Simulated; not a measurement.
# Ti: a line through a two-coordinate scan, part 2 of 2

One line of a two-coordinate grid on Ti (Fm-3m, No. 225; 6 atoms in the cell): opening across the cut is varied, at slide along a1 + 0 a2 (2.829 Å) = 0.500.

DFT LDA, scalar-relativistic, plane waves, PAW.

## Step 7: Grid point (0.500, 1.00 Å)

input.yaml

```yaml
crystal:
  lattice:
    - [-2.0005340469, -2.0005340469, 0.0]
    - [2.0005340469, -2.0005340469, 0.0]
    - [-1.0002670234, -1.0002670234, 13.0032042811]
  atoms:
    - { symbol: Ti, position: [-0.4230779186, 0.0, 0.8461558372] }
    - { symbol: Ti, position: [0.4615453642, 0.5, 0.0769092716] }
    - { symbol: Ti, position: [-0.1153792924, 0.0, 0.2307585847] }
    - { symbol: Ti, position: [0.3076960511, 0.5, 0.3846078978] }
    - { symbol: Ti, position: [-0.2692286055, 0.0, 0.5384572109] }
    - { symbol: Ti, position: [0.153846738, 0.5, 0.6923065241] }
basis:
  ecutwfc: 520.0
kpoints:
  mp_grid: { grid: [15, 15, 4] }
hamiltonian:
  xc: lda
  pseudopotentials: { kind: paw, paw: { folder: soft_1 } }
scf:
  occupations: { method: gaussian, width: 0.15 }
output:
  forces: true
  stress: true
  eigenvalues: true
```

Command:

```console
dft run input.yaml --threads 2 --pin off --max-ram 4096MiB --backend cpu --events-out ev --progress --plain --runs-dir out
```

Log, cut to the lines that bear on the results:

```text
Warning: <dir> the record states the generating functional pbe (its physics header spells it `PBE`), which answers neither for hamiltonian.xc's functional nor for the lda family's — results may be inconsistent (PPs are generated against a specific XC)
Warning: crystal.symmetry: narrowed to the stabiliser of the k-point mesh — unitary ops 8 → 4; excluded 4 operations that carry a point of the 15×15×4 mesh (shift [0, 0, 0]) off the mesh (the run samples exactly the mesh kpoints.mp_grid names, as under crystal.symmetry.detect: false, and [...]
Warning: RAYON_NUM_THREADS=2 ignored (pool sized by the plan → 2); use --threads N
[...]
Pseudopotentials: kind: paw
Pseudopotential: Ti, paw, valence charge 12, recommended cutoff 420 eV (normal), <dir>
Functional definition: SPW92
[...]
Crystal: 6 atoms, lattice volume = 104.081 Å³
Basis set: ecut = 520 eV, 2823 PW (Γ)
Bands: 44, of which v1, the nominal top of the filled ones, is band 36 counted from 1 (35 counted from 0)
Symmetry: 4 space group operations
k-points: 248 of 900
[...]
SCF iter   1: F=—  HF=-14703.995375 eV  |F-HF|=—  |Δ(HF+E_count)|=         —  Δρ=8.44e-2  dr2=7.65e1  ethr=3.10e-3  ⟨swp⟩=6.0  Hψ=38524  notcnv=0
[...]
SCF iter  10: F=-14701.050809 eV  HF=-14701.050809 eV  |F-HF|=3.18e-9  |Δ(HF+E_count)|=   2.30e-8  Δρ=1.44e-6  dr2=4.20e-9  ethr=1.39e-10  ⟨swp⟩=4.4  Hψ=34334  notcnv=0
[...]
SCF converged after 10 iterations
Free energy (F): -14701.050809 eV
[...]
E sigma→0 (E₀):  -14701.005441 eV
Entropy (-TS):   -0.090737 eV (-15.123 meV/atom)
Fermi energy:    12.862652 eV
[...]
--- Forces (eV/Å), atoms counted from 1 ---
  atom   1  Ti     0.00019867     0.00019867     0.18982713
  atom   2  Ti    -0.00019867    -0.00019867    -0.18982713
  atom   3  Ti     0.00012145     0.00012145    -0.46549928
  atom   4  Ti    -0.00011393    -0.00011393     0.02414093
  atom   5  Ti     0.00011393     0.00011393    -0.02414093
  atom   6  Ti    -0.00012145    -0.00012145     0.46549928
[...]
--- Stress (GPa, compression-positive) ---
       -4.733400      -0.166520       0.000051
       -0.166520      -4.733400       0.000051
        0.000051       0.000051      -4.924706
  P = ⅓ Tr σ = -4.7972 GPa (-47.972 kbar)
--- Band table (eV; the first three rows and the last of 248) ---
[...]
```

Wall time 68 s (2 threads of Arm Neoverse V1, shared host); peak memory 1.1 GiB.

On the map this point reads 69 meV/Å².

## Step 8: The run at (0.500, 2.20 Å)

input.yaml

```yaml
crystal:
  lattice:
    - [-2.0005340469, -2.0005340469, 0.0]
    - [2.0005340469, -2.0005340469, 0.0]
    - [-1.0002670234, -1.0002670234, 14.2032042811]
  atoms:
    - { symbol: Ti, position: [-0.387332921, 0.0, 0.7746658421] }
    - { symbol: Ti, position: [0.4647943186, 0.5, 0.0704113628] }
    - { symbol: Ti, position: [-0.1056311293, 0.0, 0.2112622587] }
    - { symbol: Ti, position: [0.3239434227, 0.5, 0.3521131545] }
    - { symbol: Ti, position: [-0.2464820252, 0.0, 0.4929640504] }
    - { symbol: Ti, position: [0.1830925269, 0.5, 0.6338149462] }
basis:
  ecutwfc: 520.0
kpoints:
  mp_grid: { grid: [15, 15, 4] }
hamiltonian:
  xc: lda
  pseudopotentials: { kind: paw, paw: { folder: soft_1 } }
scf:
  occupations: { method: gaussian, width: 0.15 }
output:
  forces: true
  stress: true
  eigenvalues: true
```

Command:

```console
dft run input.yaml --threads 2 --pin off --max-ram 4096MiB --backend cpu --events-out ev --progress --plain --runs-dir out
```

Log, cut to the lines that bear on the results:

```text
Warning: <dir> the record states the generating functional pbe (its physics header spells it `PBE`), which answers neither for hamiltonian.xc's functional nor for the lda family's — results may be inconsistent (PPs are generated against a specific XC)
Warning: crystal.symmetry: narrowed to the stabiliser of the k-point mesh — unitary ops 8 → 4; excluded 4 operations that carry a point of the 15×15×4 mesh (shift [0, 0, 0]) off the mesh (the run samples exactly the mesh kpoints.mp_grid names, as under crystal.symmetry.detect: false, and [...]
Warning: RAYON_NUM_THREADS=2 ignored (pool sized by the plan → 2); use --threads N
[...]
Pseudopotentials: kind: paw
Pseudopotential: Ti, paw, valence charge 12, recommended cutoff 420 eV (normal), <dir>
Functional definition: SPW92
[...]
Crystal: 6 atoms, lattice volume = 113.686 Å³
Basis set: ecut = 520 eV, 3071 PW (Γ)
Bands: 44, of which v1, the nominal top of the filled ones, is band 36 counted from 1 (35 counted from 0)
Symmetry: 4 space group operations
k-points: 248 of 900
[...]
SCF iter   1: F=—  HF=-14705.511671 eV  |F-HF|=—  |Δ(HF+E_count)|=         —  Δρ=9.08e-2  dr2=1.30e2  ethr=3.10e-3  ⟨swp⟩=6.6  Hψ=40866  notcnv=0
[...]
SCF iter  11: F=-14700.252771 eV  HF=-14700.252771 eV  |F-HF|=1.09e-8  |Δ(HF+E_count)|=   3.34e-9  Δρ=2.30e-6  dr2=1.39e-8  ethr=1.39e-10  ⟨swp⟩=13.6  Hψ=51409  notcnv=0
[...]
SCF converged after 11 iterations
Free energy (F): -14700.252771 eV
[...]
E sigma→0 (E₀):  -14700.206918 eV
Entropy (-TS):   -0.091705 eV (-15.284 meV/atom)
Fermi energy:    11.479052 eV
[...]
--- Forces (eV/Å), atoms counted from 1 ---
  atom   1  Ti    -0.00000709    -0.00000709    -0.06202879
  atom   2  Ti     0.00000709     0.00000709     0.06202879
  atom   3  Ti    -0.00001005    -0.00001005    -0.64730541
  atom   4  Ti     0.00002016     0.00002016    -0.00501374
  atom   5  Ti    -0.00002016    -0.00002016     0.00501374
  atom   6  Ti     0.00001005     0.00001005     0.64730541
[...]
--- Stress (GPa, compression-positive) ---
       -4.473123      -0.009487      -0.000019
       -0.009487      -4.473123      -0.000019
       -0.000019      -0.000019      -6.148314
  P = ⅓ Tr σ = -5.0315 GPa (-50.315 kbar)
--- Band table (eV; the first three rows and the last of 248) ---
[...]
```

Run time: 89 s. Hardware: 2 threads of Arm Neoverse V1, shared host; peak memory 1.2 GiB.

On the map this point reads 169 meV/Å².

## Step 9: Changed: lower_state_search standard, chi_scale 0.1, ecutwfc left out

Edit input.yaml of step 8 so:

```diff
@@ -12,4 +12,2 @@
     - { symbol: Ti, position: [0.1830925269, 0.5, 0.6338149462] }
-basis:
-  ecutwfc: 520.0
 kpoints:
@@ -21,5 +19,7 @@
   occupations: { method: gaussian, width: 0.15 }
+  lower_state_search: standard
+  initial_density: { chi_scale: 0.1 }
 output:
   forces: true
+  eigenvalues: true
   stress: true
-  eigenvalues: true
```

Command:

```console
dft run input.yaml --threads 2 --pin off --max-ram 4096MiB --backend cpu --events-out ev --progress --plain --runs-dir out
```

Log, cut to the lines that bear on the results:

```text
Warning: <dir> the record states the generating functional pbe (its physics header spells it `PBE`), which answers neither for hamiltonian.xc's functional nor for the lda family's — results may be inconsistent (PPs are generated against a specific XC)
Warning: crystal.symmetry: narrowed to the stabiliser of the k-point mesh — unitary ops 8 → 4; excluded 4 operations that carry a point of the 15×15×4 mesh (shift [0, 0, 0]) off the mesh (the run samples exactly the mesh kpoints.mp_grid names, as under crystal.symmetry.detect: false, and [...]
Warning: RAYON_NUM_THREADS=2 ignored (pool sized by the plan → 2); use --threads N
[...]
Pseudopotentials: kind: paw
Pseudopotential: Ti, paw, valence charge 12, recommended cutoff 420 eV (normal), <dir>
Functional definition: SPW92
[...]
Crystal: 6 atoms, lattice volume = 113.686 Å³
Basis set: ecut = 420 eV, 2243 PW (Γ)
Bands: 44, of which v1, the nominal top of the filled ones, is band 36 counted from 1 (35 counted from 0)
Symmetry: 4 space group operations
k-points: 248 of 900
[...]
SCF iter   1: F=—  HF=-14705.506448 eV  |F-HF|=—  |Δ(HF+E_count)|=         —  Δρ=9.08e-2  dr2=1.30e2  ethr=3.10e-3  ⟨swp⟩=6.6  Hψ=40738  notcnv=0
[...]
SCF iter  11: F=-14700.247888 eV  HF=-14700.247888 eV  |F-HF|=4.36e-9  |Δ(HF+E_count)|=   2.62e-9  Δρ=2.52e-6  dr2=7.73e-9  ethr=1.39e-10  ⟨swp⟩=13.4  Hψ=50874  notcnv=0
[...]
SCF converged after 11 iterations
Free energy (F): -14700.247888 eV
[...]
E sigma→0 (E₀):  -14700.202034 eV
Entropy (-TS):   -0.091707 eV (-15.284 meV/atom)
Fermi energy:    11.479223 eV
[...]
--- Forces (eV/Å), atoms counted from 1 ---
  atom   1  Ti    -0.00000756    -0.00000756    -0.06149821
  atom   2  Ti     0.00000756     0.00000756     0.06149821
  atom   3  Ti    -0.00001004    -0.00001004    -0.64730813
  atom   4  Ti     0.00002049     0.00002049    -0.00497936
  atom   5  Ti    -0.00002049    -0.00002049     0.00497936
  atom   6  Ti     0.00001004     0.00001004     0.64730813
[...]
--- Stress (GPa, compression-positive) ---
       -4.464936      -0.009505      -0.000011
       -0.009505      -4.464936      -0.000011
       -0.000011      -0.000011      -6.140408
  P = ⅓ Tr σ = -5.0234 GPa (-50.234 kbar)
--- Band table (eV; the first three rows and the last of 248) ---
[...]
```

Wall time 62 s (2 threads of Arm Neoverse V1, shared host); peak memory 0.95 GiB.

| run | ending | energy change | pressure (GPa) | gap (eV) | force (eV/Å) | cycles | time |
| --- | --- | --- | --- | --- | --- | --- | --- |
| step 8 | converged | 0 | -5.0 | 0.00 | 0.65 | 11 | 89 s |
| variant | converged | +0.8 meV/atom | -5.0 | 0.00 | 0.65 | 11 | 62 s |


## Step 10: The line in numbers

The summary covers parts 1 to 2.

```
opening across the cut (Å)  step  energy (meV/Å²)  slope (meV/Å² per Å)  pressure (GPa)  largest force on an atom (eV/Å)
                     −0.25     3              142                  −299             3.7                             2.18
                      0.00     4               82                  −168             1.0                             1.19
                      0.40     6               50                   −20            −2.2                             0.27
                      1.00     7               69                    75            −4.8                             0.47
                      2.20     8              169                    67            −5.0                             0.65
```

Energies count from the perfect crystal. Slopes come from the forces (and the stress, where the cell changes), not from differences of energies.

| run | outcome |
| --- | --- |
| step 5, run with xc_grid 1, dispersion d3bjatm, accuracy medium, ecutwfc left out (against step 4) | -590.0 meV/atom; the pressure goes from 1.0 to -4.5 GPa |
| step 9, run with lower_state_search standard, chi_scale 0.1, ecutwfc left out (against step 8) | +0.8 meV/atom |

In words: Of the points computed the energy is lowest at 0.40 Å, 50 meV/Å² from the zero. A fit to energies and slopes at the lowest point and its two neighbours puts the minimum at 0.503 Å, with a curvature of about 180 meV/Å² per Å². The highest point computed, at 2.20 Å, lies 118 meV/Å² above the lowest. This is one cut through a surface in two coordinates; the map's lowest point lies off it. With the other coordinates free, the energies away from the reference would be the same or lower.
